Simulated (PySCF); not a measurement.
# KI: bond curves at several levels of theory

One job finds the state of KI, follows it along the bond with each method and fits the curves.

The runs use PySCF 2.14.0; K def2-TZVPP, I def2-TZVPP with ECP28, scalar-relativistic core potentials.

## (1) The job

Settings of the job:

```
atoms                         : K, I
charge                        : 0
basis                         : K def2-TZVPP, I def2-TZVPP with ECP28
Hamiltonian                   : scalar-relativistic core potentials
basis functions               : 83
electrons treated             : 44
masses in u                   : 38.9637, 126.9045
levels                        : PBE0, PBE, r²SCAN, BLYP, BP86, revPBE, B3LYP, ωB97X, HF, MP2, SCS-MP2, CCSD, CCSD(T)
grid                          : 80 radial by 434 angular points
occupations                   : held fixed by the projection of orbital angular momentum
dissociation limit            : K + I, each in its ground configuration
starting distance in angstrom : 3.255
values of 2S to try           : 0, 2
```

Launch:

```bash
$ OMP_NUM_THREADS=1 python dia.py task.json out
```

Further steps of the session: PBE0 along the bond; Excited determinants; PBE (GGA); r²SCAN (meta-GGA); BLYP; BP86; revPBE; B3LYP; ωB97X (range-separated hybrid); RHF (mean field); MP2 and coupled cluster.

**Question.** What will these runs give? Wanted: for each run, Re; ωe; De; μ.

**Answer**, as computed:

Lowest PBE0 solution found, without spin–orbit coupling: ¹Σ⁺ (singlet), closed shell. The other levels ran on it alone.

| level | Re (Å) | ωe (cm⁻¹) | De (eV) | μ (D) |
| --- | --- | --- | --- | --- |
| RHF | 3.153 | 174.7 | 2.64 | -12.05 |
| RHF-MP2 | 3.085 | 184.8 | 3.50 | n/a |
| RHF-SCS-MP2 | 3.100 | 182.4 | 3.41 | n/a |
| RHF-CCSD | 3.103 | 182.3 | 3.30 | n/a |
| RHF-CCSD(T) | 3.100 | 182.8 | 3.36 | n/a |
| PBE | 3.077 | 179.2 | 3.39 | -10.67 |
| revPBE | 3.105 | 173.6 | 3.28 | -10.80 |
| BLYP | 3.108 | 174.2 | 3.24 | -10.71 |
| BP86 | 3.084 | 177.5 | 3.41 | -10.92 |
| r²SCAN | 3.084 | 181.8 | 3.55 | -11.25 |
| B3LYP | 3.094 | 178.8 | 3.33 | -11.04 |
| PBE0 | 3.071 | 182.7 | 3.43 | -11.06 |
| ωB97X | 3.091 | 181.7 | 3.71 | -11.55 |
| measured | 3.047844 | 186.53 | n/a | n/a |

De is counted to K + I in their ground configurations. A positive dipole means K(−)I(+).

Measured values: Huber and Herzberg, Constants of Diatomic Molecules, 1979.

Differences from the measured constants:

| level | Re (mÅ) | ωe (%) |
| --- | --- | --- |
| RHF | +105 | -6.3 |
| RHF-MP2 | +37 | -0.9 |
| RHF-SCS-MP2 | +52 | -2.2 |
| RHF-CCSD | +55 | -2.3 |
| RHF-CCSD(T) | +52 | -2.0 |
| PBE | +30 | -3.9 |
| revPBE | +57 | -6.9 |
| BLYP | +60 | -6.6 |
| BP86 | +36 | -4.8 |
| r²SCAN | +36 | -2.5 |
| B3LYP | +46 | -4.2 |
| PBE0 | +23 | -2.1 |
| ωB97X | +43 | -2.6 |

**Reading.** Against the measured constants, the bond length is nearest at PBE0 (+23 mÅ) and farthest at RHF (+105 mÅ); the wavenumber is nearest at RHF-MP2 (-0.9 %) and farthest at revPBE (-6.9 %). Of the levels with a De here, RHF gives the least (2.64 eV) and ωB97X the most (3.71 eV).

Correlated steps freeze 9 core orbitals. These are scalar-relativistic numbers at best; spin–orbit coupling would shift them, the dissociation energy most.

**Sources of the measured values.**

Huber and Herzberg, Constants of Diatomic Molecules, 1979 reports, for the gas: bond length Re 3.04784 Å; harmonic wavenumber ωe 186.53 cm⁻¹.
